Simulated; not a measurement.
**TaC+ (quintet): trial inputs and their diagnosis**

2 inputs are run for TaC+ (quintet) as typed; the log has to tell whether the result can be used and what must change.

Program: an electronic-structure code, Gaussian basis. Level of theory: the settings change from run to run. These are calculated values, not measurements.

23 further runs of the same task are left out: 11 for a known fault of the program, 5 that didn't finish, 7 set aside as unsound or not needed. Runs told in other sessions of the task aren't counted.

## 1. The geometry

The geometry is a PBE0/def2-TZVP stationary point (not a proven minimum) of the parent state, kept for this charge and spin. No spin-orbit coupling is included. Elements past krypton take def2 core potentials.

2 atoms, charge 1, spin multiplicity 5.

Atoms are counted from 1 here; the program's logs count them from 0.

Bond lengths: Ta1–C2 1.764 Å.

## 2. Input 1

Input file in.yaml:

```yaml
crystal:
  periodic: [false, false, false]
  atoms:
    - {symbol: Ta, position_ang: [0.000000, 0.000000, 0.000000]}
    - {symbol: C, position_ang: [0.000000, 0.000000, 1.764200]}
basis:
  gaussian: {orbitals: def2-SVP}
total_charge: 1
correlation: {active_space: {window: {electrons: 6, orbitals: 6}}}
scf: {lower_state_search: light}
magnetization: {spin_polarized: true, initial_magnetization: 4}
```

Run with:

```sh
dft run in.yaml --threads 1 --pin off --events-out ev --progress --plain --max-ram 2393MiB
```

The program printed:

```text
Error: invalid value for `correlation.active_space`: it starts from restricted Hartree–Fock orbitals; set hamiltonian.xc: hf without magnetization.spin_polarized
```

It took 0.03 s on 1 thread of Arm Neoverse V1, shared host.

Diagnosis: The run was refused. An active space is asked on unrestricted orbitals. Fix: drop spin_polarized: true.

## 3. Input 2

Input file in.yaml:

```yaml
crystal:
  periodic: [false, false, false]
  atoms:
    - {symbol: Ta, position_ang: [0.000000, 0.000000, 0.000000]}
    - {symbol: C, position_ang: [0.000000, 0.000000, 1.764200]}
basis:
  gaussian: {orbitals: def2-SVP, fitting: {mean_field: def2-universal-jkfit}}
total_charge: 1
magnetization: {spin_polarized: false, initial_magnetization: 4}
correlation: {method: fic_mrcisd_q, electrons: outside_noble_gas, active_space: {window: {electrons: 10, orbitals: 2}}}
accuracy: high
```

Same command.

The program printed:

```text
Functional definition: HF
  name "HF"
  cite "Fock, Z. Phys. 61, 126 (1930) doi:10.1007/BF01340294"
  parent pbe
  exchange = exact_x
  correlation = 0
302 factors; integrals over basis functions are off by at most 8.8e-2 eV
mean field evaluation 1: about -2546.4961 eV, gradient 3.4e1 eV
mean field evaluation 2: about -2541.0042 eV, gradient 4.8e1 eV
mean field evaluation 4: about -2550.5153 eV, gradient 2.2e0 eV
mean field evaluation 8: about -2550.5904 eV, gradient 9.7e-3 eV
mean field evaluation 16: about -2550.6456 eV, gradient 4.8e-6 eV
mean field evaluation 32: about -2550.6456 eV, gradient 5.3e-4 eV
mean field evaluation 64: about -2550.6441 eV, gradient 3.4e-1 eV
mean field evaluation 96: about -2550.5631 eV, gradient 2.2e0 eV
mean field evaluation 128: about -2547.0439 eV, gradient 8.5e-1 eV
mean field evaluation 160: about -2550.5904 eV, gradient 2.0e-2 eV
mean field -2550.64556037 eV, -93.7344954539 hartree, gradient 2.5e-8 eV, S^2 6.000000; 18 other end points of the search recorded, 0 dependent functions left out
reference -2550.64556037 eV, -93.7344954539 hartree; 11, 7 occupied and 35, 39 virtual orbitals, 302 factors
Error: 10 electrons in 2 orbitals form no window around the highest filled level of the reference
```

It took 2.1 s on 1 thread of Arm Neoverse V1, shared host.

What is wrong: The run stopped with an error. The active window can't be built from these electrons and orbitals. To mend it, choose counts that fit the spin, the electrons and the basis.

## 4. Summary

```
input                    level                ended                                                               cause    time
    1     CASSCF(6,6)/def2-SVP              refused                   an active space is asked on unrestricted orbitals  0.03 s
    2  MRCISD+Q(10,2)/def2-SVP  stopped by an error  the active window can't be built from these electrons and orbitals   2.1 s
```

1 refused, 1 stopped by an error.
